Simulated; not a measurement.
**AlNi: thermal expansion**

Aim: thermal expansion in the quasi-harmonic approximation. Runs: cell and atoms relaxed (PAW); reference run (PAW).

Method: DFT PBEsol, frozen-core PAW, scalar-relativistic unless said.

## Step 1: The structure to begin with

It takes space group Pm-3m (No. 221, cubic). Conventional cell: a = 2.881 Å, b = 2.881 Å, c = 2.881 Å, α = 90.00°, β = 90.00°, γ = 90.00°. Al (site symmetry m-3m) is surrounded by 8 Ni at 2.50 Å. Ni (site symmetry m-3m) has 8 Al at 2.50 Å in its first shell of neighbours.

As a file:

```cif
data_structure
_symmetry_space_group_name_H-M 'P 1'
_symmetry_Int_Tables_number 1
_cell_length_a 2.8810
_cell_length_b 2.8810
_cell_length_c 2.8810
_cell_angle_alpha 90.000
_cell_angle_beta 90.000
_cell_angle_gamma 90.000
_cell_volume 23.91
loop_
_atom_site_label
_atom_site_type_symbol
_atom_site_fract_x
_atom_site_fract_y
_atom_site_fract_z
_atom_site_occupancy
Al1 Al 0.00000 0.00000 0.00000 1
Ni1 Ni 0.50000 0.50000 0.50000 1
```

Cartesian axes are those of the input's lattice vectors. The structure goes back to a database entry.

## Step 2: Cell and atoms relaxed, PAW

File input.yaml:

```yaml
crystal:
  lattice:
    - [2.881, 0.0, 0.0]
    - [0.0, 2.881, 0.0]
    - [0.0, 0.0, 2.881]
  atoms:
    - { symbol: Al, position: [0.0, 0.0, 0.0] }
    - { symbol: Ni, position: [0.5, 0.5, 0.5] }
kpoints:
  mp_grid: { grid: [12, 12, 12] }
scf:
  occupations: { method: fermi_dirac, width: 0.1 }
hamiltonian:
  xc: pbesol
  pseudopotentials: { kind: paw }
relax:
  f_tol: 0.002
  max_steps: 80
  cell: {}
output:
  forces: true
  stress: true
```

On the command line:

```
dft run input.yaml --threads 2 --pin off --max-ram 5120MiB --backend cpu --events-out ev --progress --plain --runs-dir out
```

The program printed:

```text
Engine: dft
Pseudopotentials: kind: paw
Pseudopotential: Al, paw, valence charge 3, recommended cutoff 420 eV (normal), Al.paw
Pseudopotential: Ni, paw, valence charge 18, recommended cutoff 420 eV (normal), Ni.paw
Functional definition: PBEsol
  exchange = pbesol_x
  correlation = pbesol_c
Crystal: 2 atoms, lattice volume = 23.913 Å³
Basis set: ecut = 420 eV, 461 PW (Γ), exchange–correlation on 40×40×40 points (8 copies of the dense FFT grid, shifted against one another)
Bands: 15, of which v1, the nominal top of the filled ones, is band 11 counted from 1 (10 counted from 0)
Symmetry: 48 space group operations
Space group: Pm-3m (ITA 221), of the structure as read, at distance tolerance 2.9e-5 Å
k-points: 84 of 1728
Non-local potential: Al, projectors of the file, l = 0: 2, l = 1: 2, l = 2: 1
Non-local potential: Ni, projectors of the file, l = 0: 3, l = 1: 2, l = 2: 3, l = 3: 1
PAW form: soft (Blöchl's): semilocal exchange-correlation on the pseudo side does not see the compensation charge
PAW frozen core: Al, regenerated for the run's functional, and the local potential with it (the file was generated under x = pbe(κ = 0.804, μ = 0.2195149727645171), c = pbe(β = 0.06672455060314922))
PAW frozen core: Ni, regenerated for the run's functional, and the local potential with it (the file was generated under x = pbe(κ = 0.804, μ = 0.2195149727645171), c = pbe(β = 0.06672455060314922))
PAW one-centre angular grid: Al, 110 points (default); XC on 64 Gauss nodes
PAW one-centre angular grid: Ni, 590 points (default); XC on 64 Gauss nodes
Initial density: superposition of atomic densities (neutral atoms: chi_scale 0, normalization atom), corrected by the library's trained network
Initial wavefunctions: pseudopotential atomic-orbital guess
Functional: x = pbesol(κ = 0.804, μ = 0.12345679012345678), c = pbesol(β = 0.046)
SCF iter   1: F=—  HF=-6330.877961 eV  |F-HF|=—  |Δ(HF+E_count)|=         —  Δρ=1.91e-2  dr2=5.12e-2  ethr=1.77e-3  ⟨swp⟩=4.8  Hψ=5767  notcnv=0
preconditioner: auto → none  [metal: Δε(μ)=0.051 eV  Ē_g=9.593 eV  σ=0.100 eV  W_gap=0.13  n_scr=6 (ndim 8)  ℏωp=27.4 eV  f_vac=0.000  D(μ)=0.91/eV (n_scr^D=6)  sad-step TF]
SCF iter   2: F=—  HF=-6330.871894 eV  |F-HF|=—  |Δ(HF+E_count)|=   6.07e-3  Δρ=6.67e-3  dr2=7.15e-3  ethr=2.44e-4  ⟨swp⟩=2.0  Hψ=2215  notcnv=0  defer=4
SCF iter   3: F=—  HF=-6330.871098 eV  |F-HF|=—  |Δ(HF+E_count)|=   7.96e-4  Δρ=1.02e-3  dr2=1.81e-4  ethr=3.40e-5  ⟨swp⟩=1.0  Hψ=1258  notcnv=0  defer=5
SCF iter   4: F=—  HF=-6330.871072 eV  |F-HF|=—  |Δ(HF+E_count)|=   2.56e-5  Δρ=6.44e-5  dr2=2.72e-7  ethr=8.61e-7  ⟨swp⟩=1.2  Hψ=1327  notcnv=0  defer=5
SCF iter   5: F=—  HF=-6330.871066 eV  |F-HF|=—  |Δ(HF+E_count)|=   6.05e-6  Δρ=1.33e-5  dr2=3.16e-8  ethr=1.30e-9  ⟨swp⟩=2.0  Hψ=2112  notcnv=0  defer=5
SCF iter   6: F=-6330.871066 eV  HF=-6330.871066 eV  |F-HF|=7.91e-11  |Δ(HF+E_count)|=   1.88e-9  Δρ=5.94e-7  dr2=8.81e-11  ethr=1.50e-10  ⟨swp⟩=2.3  Hψ=3795  notcnv=0
SCF 1 converged in 6 iterations: F = -6330.871066 eV  dr2 = 8.81e-11
relax step   1: F+E_penalty+E_count = -6330.87106644 eV  Δ(F+E_penalty+E_count) = +0.000e0 eV  max|allowed force component| = 3.353e-29 eV/Å  Δτ_max = 0.0000 Å  P = -3.155 GPa  Ω = 23.913 Å³  (6 SCF iters, dr2 threshold 1.00e-7 eV, accepted)
Crystal: 2 atoms, lattice volume = 23.636 Å³
Initial density: handed on by an earlier stage of this run
Initial wavefunctions: those handed on with the density
iter 1 solved again at ethr=1.71e-6 eV; its pass at ethr=3.10e-3 eV (dr2=3.59e-4 eV) is discarded
SCF iter   1: F=—  HF=-6330.875067 eV  |F-HF|=—  |Δ(HF+E_count)|=         —  Δρ=1.59e-3  dr2=3.77e-4  ethr=1.71e-6  ⟨swp⟩=2.0  Hψ=7418  notcnv=0
preconditioner: auto → none  [metal: Δε(μ)=0.033 eV  Ē_g=9.738 eV  σ=0.100 eV  W_gap=0.08  n_scr=6 (ndim 8)  ℏωp=27.5 eV  f_vac=0.000  D(μ)=0.87/eV (n_scr^D=6)]
SCF iter   2: F=—  HF=-6330.874999 eV  |F-HF|=—  |Δ(HF+E_count)|=   6.78e-5  Δρ=2.74e-4  dr2=1.35e-5  ethr=1.71e-6  ⟨swp⟩=1.2  Hψ=1322  notcnv=0
SCF iter   3: F=—  HF=-6330.874992 eV  |F-HF|=—  |Δ(HF+E_count)|=   7.43e-6  Δρ=5.26e-5  dr2=4.66e-7  ethr=6.41e-8  ⟨swp⟩=1.4  Hψ=1396  notcnv=0
iter 4 did not close the SCF: its close was put off for the readings that it lacked (scf_convergence_deferred on its scf_iter line)
SCF iter   4: F=-6330.874991 eV  HF=-6330.874991 eV  |F-HF|=6.53e-9  |Δ(HF+E_count)|=   4.71e-7  Δρ=9.84e-6  dr2=1.44e-8  ethr=2.22e-9  ⟨swp⟩=2.3  Hψ=1804  notcnv=0
iter 5 did not close the SCF: its close was put off for the readings that it lacked (scf_convergence_deferred on its scf_iter line)
SCF iter   5: F=-6330.874991 eV  HF=-6330.874991 eV  |F-HF|=5.09e-11  |Δ(HF+E_count)|=   1.46e-9  Δρ=7.40e-7  dr2=6.44e-11  ethr=6.84e-11  ⟨swp⟩=1.0  Hψ=1278  notcnv=0
SCF iter   6: F=-6330.874991 eV  HF=-6330.874991 eV  |F-HF|=1.82e-12  |Δ(HF+E_count)|=  7.28e-12  Δρ=3.28e-8  dr2=1.65e-13  ethr=1.00e-12  ⟨swp⟩=1.7  Hψ=3213  notcnv=0
SCF 2 converged in 6 iterations: F = -6330.874991 eV  dr2 = 1.65e-13
relax step   2: F+E_penalty+E_count = -6330.87499146 eV  Δ(F+E_penalty+E_count) = -3.925e-3 eV  max|allowed force component| = 2.115e-29 eV/Å  Δτ_max = 0.0000 Å  P = -1.254 GPa  Ω = 23.636 Å³  energy of the carried Pulay correction = +1.021e-4 eV  (6 SCF iters, dr2 threshold 2.00e-7 eV, accepted)
Crystal: 2 atoms, lattice volume = 23.457 Å³
iter 1 solved again at ethr=7.52e-7 eV; its pass at ethr=3.10e-3 eV (dr2=1.58e-4 eV) is discarded
SCF iter   1: F=—  HF=-6330.875778 eV  |F-HF|=—  |Δ(HF+E_count)|=         —  Δρ=1.05e-3  dr2=1.66e-4  ethr=7.52e-7  ⟨swp⟩=2.0  Hψ=7359  notcnv=0
preconditioner: auto → none  [metal: Δε(μ)=0.039 eV  Ē_g=9.801 eV  σ=0.100 eV  W_gap=0.10  n_scr=6 (ndim 8)  ℏωp=27.6 eV  f_vac=0.000  D(μ)=0.87/eV (n_scr^D=6)]
SCF iter   2: F=—  HF=-6330.875744 eV  |F-HF|=—  |Δ(HF+E_count)|=   3.37e-5  Δρ=1.80e-4  dr2=5.79e-6  ethr=7.52e-7  ⟨swp⟩=1.2  Hψ=1323  notcnv=0
SCF iter   3: F=—  HF=-6330.875741 eV  |F-HF|=—  |Δ(HF+E_count)|=   3.36e-6  Δρ=3.50e-5  dr2=2.04e-7  ethr=2.76e-8  ⟨swp⟩=1.4  Hψ=1423  notcnv=0
iter 4 did not close the SCF: its close was put off for the readings that it lacked (scf_convergence_deferred on its scf_iter line)
SCF iter   4: F=-6330.875741 eV  HF=-6330.875741 eV  |F-HF|=1.69e-9  |Δ(HF+E_count)|=   2.08e-7  Δρ=5.77e-6  dr2=4.87e-9  ethr=9.72e-10  ⟨swp⟩=2.3  Hψ=1819  notcnv=0
iter 5 did not close the SCF: its close was put off for the readings that it lacked (scf_convergence_deferred on its scf_iter line)
SCF iter   5: F=-6330.875741 eV  HF=-6330.875741 eV  |F-HF|=9.28e-11  |Δ(HF+E_count)|=  3.87e-10  Δρ=8.29e-7  dr2=6.54e-11  ethr=2.32e-11  ⟨swp⟩=1.2  Hψ=1315  notcnv=0
SCF iter   6: F=-6330.875741 eV  HF=-6330.875741 eV  |F-HF|=2.73e-12  |Δ(HF+E_count)|=  2.18e-11  Δρ=9.57e-8  dr2=9.97e-13  ethr=1.00e-12  ⟨swp⟩=1.2  Hψ=3699  notcnv=0
SCF 3 converged in 6 iterations: F = -6330.875741 eV  dr2 = 9.97e-13
relax step   3: F+E_penalty+E_count = -6330.87574089 eV  Δ(F+E_penalty+E_count) = -7.494e-4 eV  max|allowed force component| = 4.266e-29 eV/Å  Δτ_max = 0.0000 Å  P = +0.041 GPa  Ω = 23.457 Å³  energy of the carried Pulay correction = +1.688e-4 eV  (6 SCF iters, dr2 threshold 2.00e-7 eV, accepted)
Initial wavefunctions: pseudopotential atomic-orbital guess (no wavefunctions were taken with the density)
iter 1 solved again at ethr=6.13e-9 eV; its pass at ethr=3.10e-3 eV (dr2=1.29e-6 eV) is discarded
SCF iter   1: F=—  HF=-6330.875597 eV  |F-HF|=—  |Δ(HF+E_count)|=         —  Δρ=2.26e-5  dr2=1.50e-8  ethr=6.13e-9  ⟨swp⟩=3.0  Hψ=9692  notcnv=0
preconditioner: auto → none  [metal: Δε(μ)=0.037 eV  Ē_g=9.804 eV  σ=0.100 eV  W_gap=0.09  n_scr=6 (ndim 8)  ℏωp=27.6 eV  f_vac=0.000  D(μ)=0.86/eV (n_scr^D=6)]
SCF iter   2: F=—  HF=-6330.875594 eV  |F-HF|=—  |Δ(HF+E_count)|=   3.00e-6  Δρ=1.04e-5  dr2=3.38e-9  ethr=7.12e-11  ⟨swp⟩=2.0  Hψ=2156  notcnv=0
SCF iter   3: F=—  HF=-6330.875594 eV  |F-HF|=—  |Δ(HF+E_count)|=   2.76e-9  Δρ=3.09e-6  dr2=2.46e-10  ethr=1.61e-11  ⟨swp⟩=2.5  Hψ=1818  notcnv=0
iter 4 did not close the SCF: its close was put off for the readings that it lacked (scf_convergence_deferred on its scf_iter line)
SCF iter   4: F=-6330.875594 eV  HF=-6330.875594 eV  |F-HF|=9.09e-12  |Δ(HF+E_count)|=  4.31e-10  Δρ=4.37e-7  dr2=8.86e-12  ethr=1.17e-12  ⟨swp⟩=2.2  Hψ=1725  notcnv=0
iter 5 did not close the SCF: its close was put off for the readings that it lacked (scf_convergence_deferred on its scf_iter line)
SCF iter   5: F=-6330.875594 eV  HF=-6330.875594 eV  |F-HF|=1.82e-12  |Δ(HF+E_count)|=  1.00e-11  Δρ=1.14e-7  dr2=1.42e-12  ethr=1.00e-12  ⟨swp⟩=1.0  Hψ=1260  notcnv=0
SCF iter   6: F=-6330.875594 eV  HF=-6330.875594 eV  |F-HF|=9.09e-13  |Δ(HF+E_count)|=    0.00e0  Δρ=1.12e-8  dr2=3.03e-14  ethr=1.00e-12  ⟨swp⟩=3.2  Hψ=4640  notcnv=0
SCF 4 converged in 6 iterations: F = -6330.875594 eV  dr2 = 3.03e-14
relax step   4: F+E_penalty+E_count = -6330.87559378 eV  Δ(F+E_penalty+E_count) = +1.471e-4 eV  max|allowed force component| = 6.692e-29 eV/Å  Δτ_max = 0.0000 Å  P = +0.033 GPa  Ω = 23.457 Å³  stress off target by 3.35e-2 GPa  SCF on the basis re-selected at this cell (its energy is not comparable with the rows above)  (6 SCF iters)
basis re-selected at this cell: Δ(F+E_penalty+E_count) = +1.471e-4 eV, ΔP = -0.007 GPa vs the last step (what re-selecting the basis moved, of the pressure what is left beyond the Pulay correction that the steps carried, after the strain that the cell walked since its last selection, with what the two solves' SCF thresholds leave and, on support functions, any second-order correction that the steps lacked; it is no measure of the basis error at this ecutwfc). This SCF's stress stands 3.35e-2 GPa from its target on what of the cell is left free (relax.cell.stress_tol is 5.00e-2 GPa) and its largest allowed force component is 6.69e-29 eV/Å (relax.f_tol is 2.00e-3 eV/Å): within both
SCF converged after 6 iterations
Free energy (F): -6330.875594 eV
Harris-Foulkes:  -6330.875594 eV  (|F-HF|=9.09e-13)
Internal energy: -6330.847149 eV  (E = F + TS)
E sigma→0 (E₀):  -6330.861371 eV
Entropy (-TS):   -0.028445 eV (-14.222 meV/atom)
Fermi energy:    14.208928 eV
--- Per-component energies (eV) ---
  E_band       = -331.789985
  E_kinetic    = 312.105496
  E_local      = -4419.299935  (includes V_loc(G=0)·N_el)
  E_nonlocal   = 648.652848
  E_hartree    = 1900.319067
  E_xc         = -125.909183
  E_vxc        = -141.143894  (∫ρ·V_xc dr)
  E_paw        = -2052.739392  (= ΣΔE_a)
  E_vpaw       = -532.743012  (= ΣTr[D̂ρ^β])
  E_aug_tail   = 0.000391  (compensation charges beyond the density's cutoff)
  E_ewald      = -2594.192869
  E_core_change = 0.216428  (= ΣΔE_core)
  E_smearing   = -0.028445  (= −TS)
  E_closure    = 0.000000  (closes the sum)
  Σ components = -6330.875594   (vs F -6330.875594, Δ=0.00e0)
--- Forces (eV/Å), atoms counted from 1 ---
  atom   1  Al     0.00000000    -0.00000000    -0.00000000
  atom   2  Ni     0.00000000    -0.00000000     0.00000000
  max |Σ_I F_I| component: 1.35e-28 eV/Å
--- Stress (GPa, compression-positive) ---
        0.033456       0.000000      -0.000000
        0.000000       0.033456      -0.000000
       -0.000000      -0.000000       0.033456
  P = ⅓ Tr σ = 0.0335 GPa (0.335 kbar)
--- Relaxed structure (3 steps of the walk, 3 accepted, 1 SCFs on fresh bases) ---
  F+E_penalty+E_count = -6330.87559378 eV   max|allowed force component| = 6.692e-29 eV/Å   (the final SCF, on the basis selected at the relaxed cell)
  cell:  # Å, volume = 23.4572 Å³
    - [2.862588631819866, -6.419766481290786e-35, -1.2839532962581572e-34]
    - [-1.9259299443872356e-34, 2.862588631819866, -8.024708101613482e-36]
    - [-1.2839532962581572e-34, -1.2037062152420222e-34, 2.862588631819866]
  atoms:
    - { symbol: Al, position: [-1.977626779643355e-34, 7.599891879581835e-48, -2.7853898304751436e-36] }
    - { symbol: Ni, position: [0.49999999999999994, 0.49999999999999994, 0.49999999999999994] }
```

Wall time 3.5 s (2 threads of Arm Neoverse V1, shared host); peak memory 0.31 GiB.

Relaxation path:

```tsv
step	energy from step 1 (eV/cell)	largest force component (eV/Å)	pressure (GPa)	volume (Å³)
1	0.0000	0.0000	-3.16	23.91
2	-0.0039	0.0000	-1.25	23.64
3	-0.0047	0.0000	0.04	23.46
4	-0.0045	0.0000	0.03	23.46
```

Step 1 is the start. Step 4 repeats the geometry before on a plane-wave basis chosen anew for that cell, so the energy can jump there without any move; the table keeps such jumps.

| input's cell | before | after | change |
| --- | --- | --- | --- |
| a (Å) | 2.881 | 2.863 | -0.6 % |
| b (Å) | 2.881 | 2.863 | -0.6 % |
| c (Å) | 2.881 | 2.863 | -0.6 % |
| volume (Å³/atom) | 11.96 | 11.73 | -1.9 % |

(Part 1 of 2 ends here.)
